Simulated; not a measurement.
# AlGaH (quartet): SPW92, PBE, r2SCAN, PBE0, B3LYP over vertical spin and charge gaps and displaced geometries, cc-pVTZ, part 2 of 3

Gaussian basis; cc-pVTZ, all electrons in the functionals. Earlier steps stand in the parts before.

### 14 r2SCAN, charge 0, sextet

File in.yaml:

```yaml
crystal:
  periodic: [false, false, false]
  atoms:
    - {symbol: Al, position_ang: [0.000000, 0.000000, 0.253900]}
    - {symbol: Ga, position_ang: [0.000000, 0.000000, -2.089700]}
    - {symbol: H, position_ang: [0.000000, 0.000000, 1.835800]}
basis:
  gaussian: {orbitals: cc-pVTZ}
magnetization: {spin_polarized: true, initial_magnetization: 5}
hamiltonian: {xc: {name: r2SCAN}}
```

Run with:

```console
> dft run in.yaml --threads 1 --pin off --events-out ev --progress --plain --max-ram 2393MiB
```

What it wrote (excerpt; [...] marks lines left out):

```text
Functional definition: r2SCAN
  name "r2SCAN"
  cite "Furness, Kaplan, Ning, Perdew & Sun, J. Phys. Chem. Lett. 11, 8208 (2020) doi:10.1021/acs.jpclett.0c02405"
  cite "Furness, Kaplan, Ning, Perdew & Sun, J. Phys. Chem. Lett. 11, 9248 (2020) doi:10.1021/acs.jpclett.0c03077"
  parent r2scan
[...]
696 factors; their error is unknown
[...]
mean field -58982.57195120 eV, -2167.5695393833 hartree, gradient 2.7e-5 eV, S^2 8.754732; 10 other end points of the search recorded, 0 dependent functions left out
reference -58982.57196620 eV, -2167.5695399347 hartree; 25, 20 occupied and 66, 71 virtual orbitals, 696 factors
Total energy: -58982.57196620 eV, -2167.5695399347 hartree
```

Wall time 33 s (1 thread of Arm Neoverse V1, shared host).

From the report: ⟨S²⟩ of the determinant 8.755 (pure sextet: 8.75).

From charge 0, quartet: +609.0 kJ/mol.

### 15 r2SCAN, charge 1, triplet

Edit in.yaml of step 14 so:

```diff
@@ -8,3 +8,5 @@
   gaussian: {orbitals: cc-pVTZ}
-magnetization: {spin_polarized: true, initial_magnetization: 5}
+total_charge: 1
+magnetization: {spin_polarized: true, initial_magnetization: 2}
 hamiltonian: {xc: {name: r2SCAN}}
+output: {forces: true}
```

Launched as before.

What it wrote:

```text
Functional definition: r2SCAN
  name "r2SCAN"
  cite "Furness, Kaplan, Ning, Perdew & Sun, J. Phys. Chem. Lett. 11, 8208 (2020) doi:10.1021/acs.jpclett.0c02405"
  cite "Furness, Kaplan, Ning, Perdew & Sun, J. Phys. Chem. Lett. 11, 9248 (2020) doi:10.1021/acs.jpclett.0c03077"
  parent r2scan
  parameter k0 = 0.174
  parameter k1 = 0.065
  parameter a1 = 4.9479
  exchange = r2scan_x(k0 = k0, k1 = k1, a1 = a1)
  correlation = r2scan_c
696 factors; their error is unknown
mean field evaluation 1: about -58980.3806 eV, gradient 1.3e1 eV
mean field evaluation 2: about -58978.7237 eV, gradient 1.7e1 eV
mean field evaluation 4: about -58981.7252 eV, gradient 9.3e-1 eV
mean field evaluation 8: about -58981.7151 eV, gradient 3.3e-2 eV
mean field evaluation 16: about -58981.7151 eV, gradient 5.7e-5 eV
mean field -58981.71507802 eV, -2167.5380498750 hartree, gradient 5.7e-5 eV, S^2 2.011738; 1 other end points of the search recorded, 0 dependent functions left out
the calculation of the forces begins
reference -58981.71509561 eV, -2167.5380505213 hartree; 23, 21 occupied and 68, 70 virtual orbitals, 696 factors
Total energy: -58981.71509561 eV, -2167.5380505213 hartree
Atom 0 at     0.000000     0.000000     0.253900 Å, force     0.000000     0.000000     1.601639 eV/Å
Atom 1 at     0.000000     0.000000    -2.089700 Å, force    -0.000000     0.000000    -1.460473 eV/Å
Atom 2 at     0.000000     0.000000     1.835800 Å, force    -0.000000    -0.000000    -0.141166 eV/Å
Dipole moment:     0.000000    -0.000000     0.425352 e Å
```

Wall time 9.5 s (1 thread of Arm Neoverse V1, shared host).

From the report: ⟨S²⟩ of the determinant 2.012 (pure triplet: 2.00).

From charge 0, quartet: +691.7 kJ/mol.

### 16 r2SCAN, charge 1, quintet

Edit in.yaml of step 15 so:

```diff
@@ -9,4 +9,3 @@
 total_charge: 1
-magnetization: {spin_polarized: true, initial_magnetization: 2}
+magnetization: {spin_polarized: true, initial_magnetization: 4}
 hamiltonian: {xc: {name: r2SCAN}}
-output: {forces: true}
```

Launched as before.

What it wrote (excerpt; [...] marks lines left out):

```text
Functional definition: r2SCAN
  name "r2SCAN"
  cite "Furness, Kaplan, Ning, Perdew & Sun, J. Phys. Chem. Lett. 11, 8208 (2020) doi:10.1021/acs.jpclett.0c02405"
  cite "Furness, Kaplan, Ning, Perdew & Sun, J. Phys. Chem. Lett. 11, 9248 (2020) doi:10.1021/acs.jpclett.0c03077"
  parent r2scan
[...]
696 factors; their error is unknown
[...]
mean field -58977.50848265 eV, -2167.3834603464 hartree, gradient 2.0e-5 eV, S^2 6.007075; 3 other end points of the search recorded, 0 dependent functions left out
reference -58977.50849974 eV, -2167.3834609742 hartree; 24, 20 occupied and 67, 71 virtual orbitals, 696 factors
Total energy: -58977.50849974 eV, -2167.3834609742 hartree
```

Wall time 12 s (1 thread of Arm Neoverse V1, shared host).

From the report: ⟨S²⟩ of the determinant 6.007 (pure quintet: 6.00).

From charge 0, quartet: +1097.5 kJ/mol.

### 17 r2SCAN, displaced geometry v1

File in.yaml:

```yaml
crystal:
  periodic: [false, false, false]
  atoms:
    - {symbol: Al, position_ang: [-0.015433, -0.009008, 0.275540]}
    - {symbol: Ga, position_ang: [-0.016266, -0.025151, -2.079213]}
    - {symbol: H, position_ang: [0.031698, 0.034159, 1.803673]}
basis:
  gaussian: {orbitals: cc-pVTZ}
magnetization: {spin_polarized: true, initial_magnetization: 3}
hamiltonian: {xc: {name: r2SCAN}}
```

The command is unchanged.

What it wrote (excerpt; [...] marks lines left out):

```text
Functional definition: r2SCAN
  name "r2SCAN"
  cite "Furness, Kaplan, Ning, Perdew & Sun, J. Phys. Chem. Lett. 11, 8208 (2020) doi:10.1021/acs.jpclett.0c02405"
  cite "Furness, Kaplan, Ning, Perdew & Sun, J. Phys. Chem. Lett. 11, 9248 (2020) doi:10.1021/acs.jpclett.0c03077"
  parent r2scan
[...]
696 factors; their error is unknown
[...]
mean field -58988.86228832 eV, -2167.8007050086 hartree, gradient 4.5e-5 eV, S^2 3.759628; 0 other end points of the search recorded, 0 dependent functions left out
reference -58988.86230419 eV, -2167.8007055919 hartree; 24, 21 occupied and 67, 70 virtual orbitals, 696 factors
Total energy: -58988.86230419 eV, -2167.8007055919 hartree
```

Wall time 7 s (1 thread of Arm Neoverse V1, shared host).

From the report: ⟨S²⟩ of the determinant 3.760 (pure quartet: 3.75).

From charge 0, quartet: +2.1 kJ/mol.

### 18 r2SCAN, displaced geometry v2

File in.yaml:

```yaml
crystal:
  periodic: [false, false, false]
  atoms:
    - {symbol: Al, position_ang: [0.084376, 0.005225, 0.248898]}
    - {symbol: Ga, position_ang: [-0.080498, 0.013599, -2.083109]}
    - {symbol: H, position_ang: [-0.003878, -0.018825, 1.834211]}
basis:
  gaussian: {orbitals: cc-pVTZ}
magnetization: {spin_polarized: true, initial_magnetization: 3}
hamiltonian: {xc: {name: r2SCAN}}
output: {forces: true}
```

Launched as before.

What it wrote:

```text
Functional definition: r2SCAN
  name "r2SCAN"
  cite "Furness, Kaplan, Ning, Perdew & Sun, J. Phys. Chem. Lett. 11, 8208 (2020) doi:10.1021/acs.jpclett.0c02405"
  cite "Furness, Kaplan, Ning, Perdew & Sun, J. Phys. Chem. Lett. 11, 9248 (2020) doi:10.1021/acs.jpclett.0c03077"
  parent r2scan
  parameter k0 = 0.174
  parameter k1 = 0.065
  parameter a1 = 4.9479
  exchange = r2scan_x(k0 = k0, k1 = k1, a1 = a1)
  correlation = r2scan_c
696 factors; their error is unknown
mean field evaluation 1: about -58988.0386 eV, gradient 1.3e1 eV
mean field evaluation 2: about -58986.8353 eV, gradient 1.7e1 eV
mean field evaluation 4: about -58988.8836 eV, gradient 8.7e-1 eV
mean field evaluation 8: about -58988.8787 eV, gradient 2.2e-2 eV
mean field evaluation 16: about -58988.8787 eV, gradient 4.3e-5 eV
mean field -58988.87869379 eV, -2167.8013078988 hartree, gradient 4.3e-5 eV, S^2 3.759627; 0 other end points of the search recorded, 0 dependent functions left out
the calculation of the forces begins
reference -58988.87870959 eV, -2167.8013084793 hartree; 24, 21 occupied and 67, 70 virtual orbitals, 696 factors
Total energy: -58988.87870959 eV, -2167.8013084793 hartree
Atom 0 at     0.084376     0.005225     0.248898 Å, force    -0.077829    -0.008231     0.109135 eV/Å
Atom 1 at    -0.080498     0.013599    -2.083109 Å, force     0.028059     0.003075    -0.050052 eV/Å
Atom 2 at    -0.003878    -0.018825     1.834211 Å, force     0.049770     0.005155    -0.059083 eV/Å
Dipole moment:    -0.001883     0.000623    -0.079034 e Å
```

Wall time 7.5 s (1 thread of Arm Neoverse V1, shared host).

From the report: ⟨S²⟩ of the determinant 3.760 (pure quartet: 3.75).

From charge 0, quartet: +0.5 kJ/mol.

### 19 PBE0, charge 0, quartet

File in.yaml:

```yaml
crystal:
  periodic: [false, false, false]
  atoms:
    - {symbol: Al, position_ang: [0.000000, 0.000000, 0.253900]}
    - {symbol: Ga, position_ang: [0.000000, 0.000000, -2.089700]}
    - {symbol: H, position_ang: [0.000000, 0.000000, 1.835800]}
basis:
  gaussian: {orbitals: cc-pVTZ}
magnetization: {spin_polarized: true, initial_magnetization: 3}
hamiltonian: {xc: {name: PBE0}}
output: {forces: true, orbitals: {seedname: orbitals}}
```

The command is unchanged.

What it wrote (excerpt; [...] marks lines left out):

```text
Functional definition: PBE0
  name "PBE0"
  cite "Adamo & Barone, J. Chem. Phys. 110, 6158 (1999) doi:10.1063/1.478522"
  cite "Perdew, Burke & Ernzerhof, Phys. Rev. Lett. 77, 3865 (1996) doi:10.1103/PhysRevLett.77.3865"
  parent pbe
[...]
745 factors; their error is unknown
[...]
mean field -58979.86305051 eV, -2167.4699891191 hartree, gradient 1.5e-5 eV, S^2 3.755175; 0 other end points of the search recorded, 0 dependent functions left out
[...]
reference -58979.86307934 eV, -2167.4699901787 hartree; 24, 21 occupied and 67, 70 virtual orbitals, 745 factors
Total energy: -58979.86307934 eV, -2167.4699901787 hartree
Atom 0 at     0.000000     0.000000     0.253900 Å, force    -0.000000    -0.000000    -0.001062 eV/Å
Atom 1 at     0.000000     0.000000    -2.089700 Å, force     0.000000     0.000000    -0.021457 eV/Å
Atom 2 at     0.000000     0.000000     1.835800 Å, force     0.000000     0.000000     0.022520 eV/Å
Dipole moment:     0.000000    -0.000000    -0.072902 e Å
```

Run time: 3.4 s. Hardware: 1 thread of Arm Neoverse V1, shared host.

From the report: ⟨S²⟩ of the determinant 3.755 (pure quartet: 3.75).

### 20 PBE0, charge 0, doublet

Edit in.yaml of step 19 so:

```diff
@@ -8,3 +8,3 @@
   gaussian: {orbitals: cc-pVTZ}
-magnetization: {spin_polarized: true, initial_magnetization: 3}
+magnetization: {spin_polarized: true, initial_magnetization: 1}
 hamiltonian: {xc: {name: PBE0}}
```

Same command.

What it wrote (excerpt; [...] marks lines left out):

```text
Functional definition: PBE0
  name "PBE0"
  cite "Adamo & Barone, J. Chem. Phys. 110, 6158 (1999) doi:10.1063/1.478522"
  cite "Perdew, Burke & Ernzerhof, Phys. Rev. Lett. 77, 3865 (1996) doi:10.1103/PhysRevLett.77.3865"
  parent pbe
[...]
745 factors; their error is unknown
[...]
mean field -58980.15687341 eV, -2167.4807869117 hartree, gradient 6.1e-7 eV, S^2 0.944773; 5 other end points of the search recorded, 0 dependent functions left out
[...]
WARN: the results are in doubt because the forces break the atoms' symmetry
Total energy: -58980.15690009 eV, -2167.4807878921 hartree
Atom 0 at     0.000000     0.000000     0.253900 Å, force    -0.001092     0.000000     1.838136 eV/Å
Atom 1 at     0.000000     0.000000    -2.089700 Å, force     0.000440    -0.000000    -2.296692 eV/Å
Atom 2 at     0.000000     0.000000     1.835800 Å, force     0.000652     0.000000     0.458556 eV/Å
Dipole moment:    -0.007731    -0.000000     0.150045 e Å
In doubt: the forces break the atoms' symmetry
```

It took 16 s on 1 thread of Arm Neoverse V1, shared host; peak memory 0.25 GiB.

From the report: ⟨S²⟩ of the determinant 0.945 (pure doublet: 0.75). Mind the lines of doubt at the end of the log.

From charge 0, quartet: -28.3 kJ/mol.

### 21 PBE0, charge 0, sextet

Edit in.yaml of step 20 so:

```diff
@@ -8,4 +8,4 @@
   gaussian: {orbitals: cc-pVTZ}
-magnetization: {spin_polarized: true, initial_magnetization: 1}
+magnetization: {spin_polarized: true, initial_magnetization: 5}
 hamiltonian: {xc: {name: PBE0}}
-output: {forces: true, orbitals: {seedname: orbitals}}
+output: {orbitals: {seedname: orbitals}}
```

The command is unchanged.

What it wrote (excerpt; [...] marks lines left out):

```text
Functional definition: PBE0
  name "PBE0"
  cite "Adamo & Barone, J. Chem. Phys. 110, 6158 (1999) doi:10.1063/1.478522"
  cite "Perdew, Burke & Ernzerhof, Phys. Rev. Lett. 77, 3865 (1996) doi:10.1103/PhysRevLett.77.3865"
  parent pbe
[...]
745 factors; their error is unknown
[...]
mean field -58973.44683178 eV, -2167.2341974298 hartree, gradient 2.3e-6 eV, S^2 8.753835; 9 other end points of the search recorded, 0 dependent functions left out
reference -58973.44686000 eV, -2167.2341984672 hartree; 25, 20 occupied and 66, 71 virtual orbitals, 745 factors
Total energy: -58973.44686000 eV, -2167.2341984672 hartree
```

Run time: 21 s. Hardware: 1 thread of Arm Neoverse V1, shared host; peak memory 0.25 GiB.

From the report: ⟨S²⟩ of the determinant 8.754 (pure sextet: 8.75).

From charge 0, quartet: +619.1 kJ/mol.

### 22 PBE0, charge 1, triplet

Edit in.yaml of step 21 so:

```diff
@@ -8,4 +8,5 @@
   gaussian: {orbitals: cc-pVTZ}
-magnetization: {spin_polarized: true, initial_magnetization: 5}
+total_charge: 1
+magnetization: {spin_polarized: true, initial_magnetization: 2}
 hamiltonian: {xc: {name: PBE0}}
-output: {orbitals: {seedname: orbitals}}
+output: {forces: true, orbitals: {seedname: orbitals}}
```

The command is unchanged.

What it wrote (excerpt; [...] marks lines left out):

```text
Functional definition: PBE0
  name "PBE0"
  cite "Adamo & Barone, J. Chem. Phys. 110, 6158 (1999) doi:10.1063/1.478522"
  cite "Perdew, Burke & Ernzerhof, Phys. Rev. Lett. 77, 3865 (1996) doi:10.1103/PhysRevLett.77.3865"
  parent pbe
[...]
745 factors; their error is unknown
[...]
mean field -58972.83103509 eV, -2167.2115673189 hartree, gradient 9.5e-6 eV, S^2 2.007306; 1 other end points of the search recorded, 0 dependent functions left out
[...]
reference -58972.83106757 eV, -2167.2115685125 hartree; 23, 21 occupied and 68, 70 virtual orbitals, 745 factors
Total energy: -58972.83106757 eV, -2167.2115685125 hartree
Atom 0 at     0.000000     0.000000     0.253900 Å, force    -0.000000    -0.000000     1.628806 eV/Å
Atom 1 at     0.000000     0.000000    -2.089700 Å, force     0.000000     0.000000    -1.518549 eV/Å
Atom 2 at     0.000000     0.000000     1.835800 Å, force     0.000000     0.000000    -0.110257 eV/Å
Dipole moment:     0.000000    -0.000000     0.425107 e Å
```

Wall time 4.8 s (1 thread of Arm Neoverse V1, shared host).

From the report: ⟨S²⟩ of the determinant 2.007 (pure triplet: 2.00).

From charge 0, quartet: +678.5 kJ/mol.

### 23 PBE0, charge 1, quintet

Edit in.yaml of step 22 so:

```diff
@@ -9,4 +9,4 @@
 total_charge: 1
-magnetization: {spin_polarized: true, initial_magnetization: 2}
+magnetization: {spin_polarized: true, initial_magnetization: 4}
 hamiltonian: {xc: {name: PBE0}}
-output: {forces: true, orbitals: {seedname: orbitals}}
+output: {orbitals: {seedname: orbitals}}
```

Launched as before.

What it wrote (excerpt; [...] marks lines left out):

```text
Functional definition: PBE0
  name "PBE0"
  cite "Adamo & Barone, J. Chem. Phys. 110, 6158 (1999) doi:10.1063/1.478522"
  cite "Perdew, Burke & Ernzerhof, Phys. Rev. Lett. 77, 3865 (1996) doi:10.1103/PhysRevLett.77.3865"
  parent pbe
[...]
745 factors; their error is unknown
[...]
mean field -58968.40740744 eV, -2167.0490020011 hartree, gradient 3.7e-5 eV, S^2 6.006483; 2 other end points of the search recorded, 0 dependent functions left out
reference -58968.40743919 eV, -2167.0490031680 hartree; 24, 20 occupied and 67, 71 virtual orbitals, 745 factors
Total energy: -58968.40743919 eV, -2167.0490031680 hartree
```

Wall time 3.7 s (1 thread of Arm Neoverse V1, shared host).

From the report: ⟨S²⟩ of the determinant 6.006 (pure quintet: 6.00).

From charge 0, quartet: +1105.3 kJ/mol.

### 24 PBE0, displaced geometry v1

File in.yaml:

```yaml
crystal:
  periodic: [false, false, false]
  atoms:
    - {symbol: Al, position_ang: [-0.015433, -0.009008, 0.275540]}
    - {symbol: Ga, position_ang: [-0.016266, -0.025151, -2.079213]}
    - {symbol: H, position_ang: [0.031698, 0.034159, 1.803673]}
basis:
  gaussian: {orbitals: cc-pVTZ}
magnetization: {spin_polarized: true, initial_magnetization: 3}
hamiltonian: {xc: {name: PBE0}}
output: {orbitals: {seedname: orbitals}}
```

Launched as before.

What it wrote (excerpt; [...] marks lines left out):

```text
Functional definition: PBE0
  name "PBE0"
  cite "Adamo & Barone, J. Chem. Phys. 110, 6158 (1999) doi:10.1063/1.478522"
  cite "Perdew, Burke & Ernzerhof, Phys. Rev. Lett. 77, 3865 (1996) doi:10.1103/PhysRevLett.77.3865"
  parent pbe
[...]
745 factors; their error is unknown
[...]
mean field -58979.84166475 eV, -2167.4692032071 hartree, gradient 3.0e-5 eV, S^2 3.755137; 0 other end points of the search recorded, 0 dependent functions left out
reference -58979.84169352 eV, -2167.4692042643 hartree; 24, 21 occupied and 67, 70 virtual orbitals, 745 factors
Total energy: -58979.84169352 eV, -2167.4692042643 hartree
```

Wall time 2.9 s (1 thread of Arm Neoverse V1, shared host).

From the report: ⟨S²⟩ of the determinant 3.755 (pure quartet: 3.75).

From charge 0, quartet: +2.1 kJ/mol.

### 25 PBE0, displaced geometry v2

File in.yaml:

```yaml
crystal:
  periodic: [false, false, false]
  atoms:
    - {symbol: Al, position_ang: [0.084376, 0.005225, 0.248898]}
    - {symbol: Ga, position_ang: [-0.080498, 0.013599, -2.083109]}
    - {symbol: H, position_ang: [-0.003878, -0.018825, 1.834211]}
basis:
  gaussian: {orbitals: cc-pVTZ}
magnetization: {spin_polarized: true, initial_magnetization: 3}
hamiltonian: {xc: {name: PBE0}}
output: {forces: true, orbitals: {seedname: orbitals}}
```

Launched as before.

What it wrote (excerpt; [...] marks lines left out):

```text
Functional definition: PBE0
  name "PBE0"
  cite "Adamo & Barone, J. Chem. Phys. 110, 6158 (1999) doi:10.1063/1.478522"
  cite "Perdew, Burke & Ernzerhof, Phys. Rev. Lett. 77, 3865 (1996) doi:10.1103/PhysRevLett.77.3865"
  parent pbe
[...]
745 factors; their error is unknown
[...]
mean field -58979.85838129 eV, -2167.4698175284 hartree, gradient 1.6e-5 eV, S^2 3.755176; 0 other end points of the search recorded, 0 dependent functions left out
[...]
reference -58979.85840981 eV, -2167.4698185766 hartree; 24, 21 occupied and 67, 70 virtual orbitals, 745 factors
Total energy: -58979.85840981 eV, -2167.4698185766 hartree
Atom 0 at     0.084376     0.005225     0.248898 Å, force    -0.067905    -0.007648     0.141599 eV/Å
Atom 1 at    -0.080498     0.013599    -2.083109 Å, force     0.022539     0.002967    -0.089565 eV/Å
Atom 2 at    -0.003878    -0.018825     1.834211 Å, force     0.045366     0.004681    -0.052034 eV/Å
Dipole moment:    -0.004813     0.000305    -0.074135 e Å
```

Run time: 3.5 s. Hardware: 1 thread of Arm Neoverse V1, shared host.

From the report: ⟨S²⟩ of the determinant 3.755 (pure quartet: 3.75).

From charge 0, quartet: +0.5 kJ/mol.

[end of part 2 of 3]
